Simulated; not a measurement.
**CO2 (I-42d): cell relaxations under several functionals from a Python script**

Aim: cell relaxations under several functionals, for CO2 (I-42d), run from a script.

Computed with an electronic-structure code, driven from Python. The levels of theory stand in the script.

## (1) Starting point

The structure is tetragonal, space group I-42d (No. 122). Conventional cell: a = 3.949 Å, b = 3.949 Å, c = 6.028 Å, α = 90.00°, β = 90.00°, γ = 90.00°. C (site symmetry -4) is surrounded by 4 O at 1.40 Å. O (site symmetry 2) has 2 C at 1.40 Å as nearest neighbours.

No structure file is read: the coordinates are typed or built in the script.

## (2) Script

The input, lattice_co2.py:

```python
'''How the lattice of CO2 depends on the functional.'''

import dft as az
import numpy as np

config = {
    'tolerance': 1e-08,
    'smearing': 'Fixed',
    'force_tol': 0.05,
}

def edges_and_angles(cell):
    cell = np.asarray(cell)
    a, b, c = np.linalg.norm(cell, axis=1)
    cosines = cell[1] @ cell[2] / (b * c), cell[0] @ cell[2] / (a * c), cell[0] @ cell[1] / (a * b)
    return (a, b, c, *np.degrees(np.arccos(cosines)))

crystal = (
    az.Lattice.of([-1.974727, 1.974727, 3.014058], [1.974727, -1.974727, 3.014058], [1.974727, 1.974727, -3.014058])
    .atom('C', [0.75, 0.25, 0.5])
    .atom('C', [0.0, 0.0, 0.0])
    .atom('O', [0.709798, 0.125, 0.084798])
    .atom('O', [0.040202, 0.625, 0.915202])
    .atom('O', [0.375, 0.290202, 0.415202])
    .atom('O', [0.875, 0.959798, 0.584798])
)

job = (
    crystal.calculation()
    .kpoints(8)
    .scf(tolerance=config['tolerance'])
    .occupations(config['smearing'])
    .relax(cell=True, force_tolerance=config['force_tol'], max_steps=40)
)

levels = [('r2scan', 'none'), ('pbesol', 'none'), ('lda', 'none')]
print('level            a       b       c    alpha   beta  gamma  V/atom  steps')
for name, dispersion in levels:
    seen = []
    run = job.functional(name, dispersion=dispersion).session().plan()
    result = run.execute(on_event=lambda e: seen.append(e) if e['event'] == 'relax_step' else None)
    cell = result.lattice.cell_ang
    label = name if dispersion == 'none' else f'{name}+{dispersion}'
    print('{:13s} {:7.4f} {:7.4f} {:7.4f} {:6.2f} {:6.2f} {:6.2f}'.format(label, *edges_and_angles(cell)), f'{abs(np.linalg.det(cell)) / len(result.lattice.sites):7.3f} {len(seen):5d}')
```

## (3) What the engine is handed

The engine receives this input (first run):

```yaml
crystal:
  lattice:
    - [-1.974727, 1.974727, 3.014058]
    - [1.974727, -1.974727, 3.014058]
    - [1.974727, 1.974727, -3.014058]
  atoms:
    - { symbol: C, position: [0.75, 0.25, 0.5] }
    - { symbol: C, position: [0.0, 0.0, 0.0] }
    - { symbol: O, position: [0.709798, 0.125, 0.084798] }
    - { symbol: O, position: [0.040202, 0.625, 0.915202] }
    - { symbol: O, position: [0.375, 0.290202, 0.415202] }
    - { symbol: O, position: [0.875, 0.959798, 0.584798] }
kpoints:
  mp_grid:
    grid: [8, 8, 8]
hamiltonian:
  xc: r2scan
  dispersion: none
scf:
  convergence:
    dr2_threshold: 1.0e-08
  occupations:
    method: fixed
relax:
  f_tol: 0.05
  max_steps: 40
  cell: {}
```

## (4) Running it

On the command line:

```
$ python lattice_co2.py
```

Log:

```text
level            a       b       c    alpha   beta  gamma  V/atom  steps
DeckWarning: basis.ecutwfc = 500 eV, auto-derived from the records' recommended cutoffs: set by C (their level for a meta-GGA)
DeckWarning: relax.cell: scf.convergence.dr2_threshold = 1e-8 eV is looser than the 6e-10 eV advised for a relaxation that steers and ends on the stress (1e-10 eV for each atom of the cell: 6). What an SCF threshold leaves in a stress goes as its square root, and in the free energy as the threshold itself, and one [...]
r2scan         4.0545  4.0545  4.0545 122.42 122.42  85.86   7.547     4
DeckWarning: basis.ecutwfc = 420 eV, auto-derived from the records' recommended cutoffs: set by C (normal level)
pbesol         4.0603  4.0603  4.0603 122.30 122.30  86.06   7.595     7
lda            4.0211  4.0211  4.0211 122.50 122.50  85.73   7.351    10
```

(Warnings from the package without file and line, shortened.)

Run time: 1.7 min. Hardware: 1 thread of Arm Neoverse V2, shared host; peak memory 0.55 GiB.

## (5) What changed from run to run

The engine's inputs for the other runs:

Run 2, against run 1:

```diff
@@ -17 +17 @@
-  xc: r2scan
+  xc: pbesol
```

Run 3, against run 1:

```diff
@@ -17 +17 @@
-  xc: r2scan
+  xc: lda
```

Lines on the test bed's own set-up are left out of the output.

## (6) The engine's runs

One row for each of the 3 runs:

```
run  functional  energy (eV/atom)  final volume (Å³/atom)  pressure (GPa)  gap on the mesh (eV)  SCF cycles in all  CPU time (s)
  1      r2scan         -462.1640                    7.55            0.01                  8.59                 23            36
  2      pbesol         -455.4478                    7.59           -0.02                  7.65                 35            27
  3         lda         -450.5159                    7.35            0.00                  7.60                 48            36
```

Totals under unlike functionals or potentials can't be compared directly.

## (7) Path of the relaxation of run 1

The steps of the relaxation:

```
step  E - E(step 1) (eV/cell)  largest force component (eV/Å)  pressure (GPa)  volume (Å³)
   1                   0.0000                          0.2716           -7.92        47.01
   2                  -0.0353                          0.1503           -2.85        45.76
   3                  -0.0401                          0.0282           -0.04        45.28
   4                  -0.0380                          0.0273            0.01        45.28
```

Step 1 is the start. Step 4 repeats the geometry before it on a plane-wave basis chosen anew for that cell, so its energy need not be comparable with the rows above.

Lengths and angles in the start's conventional setting:

|  | before | after | change |
| --- | --- | --- | --- |
| a (Å) | 3.949 | 3.906 | -1.1 % |
| b (Å) | 3.949 | 3.906 | -1.1 % |
| c (Å) | 6.028 | 5.937 | -1.5 % |
| volume (Å³/atom) | 7.84 | 7.55 | -3.7 % |
| shortest distance (Å) | 1.403 | 1.391 | -0.9 % |
| space group (0.01 Å) | I-42d | I-42d | same |

Forces and stress were held to the start's 8 operations: a distortion of lower symmetry was not tested.

## (8) How the relaxation of run 3 went

The steps of the relaxation:

| step | E - E(step 1) (eV/cell) | largest force component (eV/Å) | pressure (GPa) | volume (Å³) |
| --- | --- | --- | --- | --- |
| 1 | 0.0000 | 0.5516 | -14.04 | 47.01 |
| 2 | -0.1198 | 0.2818 | -4.77 | 44.89 |
| 3 | -0.1379 | 0.0567 | -0.03 | 44.18 |
| 4 | -0.1374 | 0.0211 | -0.01 | 44.27 |
| 5 | -0.1165 | 0.0221 | -0.76 | 44.27 |
| 6 | -0.1183 | 0.0046 | 0.01 | 44.12 |
| 7 | -0.1183 | 0.0009 | -0.01 | 44.12 |
| 8 | -0.1170 | 0.0009 | -0.04 | 44.12 |
| 9 | -0.1171 | 0.0000 | 0.00 | 44.11 |
| 10 | -0.1170 | 0.0000 | 0.00 | 44.11 |

Step 1 is the start. Steps 5, 8, 10 each repeat the geometry before them on a plane-wave basis chosen anew, so the energy can jump there without any move.

Lengths and angles in the start's conventional setting:

|  | before | after | change |
| --- | --- | --- | --- |
| a (Å) | 3.949 | 3.869 | -2.0 % |
| b (Å) | 3.949 | 3.869 | -2.0 % |
| c (Å) | 6.028 | 5.895 | -2.2 % |
| volume (Å³/atom) | 7.84 | 7.35 | -6.2 % |
| shortest distance (Å) | 1.403 | 1.381 | -1.6 % |
| space group (0.01 Å) | I-42d | I-42d | same |

Forces and stress were held to the start's 8 operations: a distortion of lower symmetry was not tested.

## (9) What came out

```
       quantity                                value
  runs compared                                    3
 relaxed volume  7.35 (lda) to 7.59 Å³/atom (pbesol)
gap on the mesh       7.60 (lda) to 8.59 eV (r2scan)
```

**Reading.** From smallest to largest: LDA (7.35 Å³ an atom, -6.2 % against the start), r2SCAN (7.55 Å³ an atom, -3.7 % against the start) and PBEsol (7.59 Å³ an atom, -3.1 % against the start). The spread is 3.3 % in volume. In run 1, the volume shrank by 3.7 % over 2 moves, and the space group stayed I-42d. In run 3, over 6 moves the cell shrank by 6.2 % in volume, and the space group stayed I-42d. Edges and angles that the script prints are those of the cell as typed, here a primitive one. This cell is a computed structure, which may not be the phase found in nature.
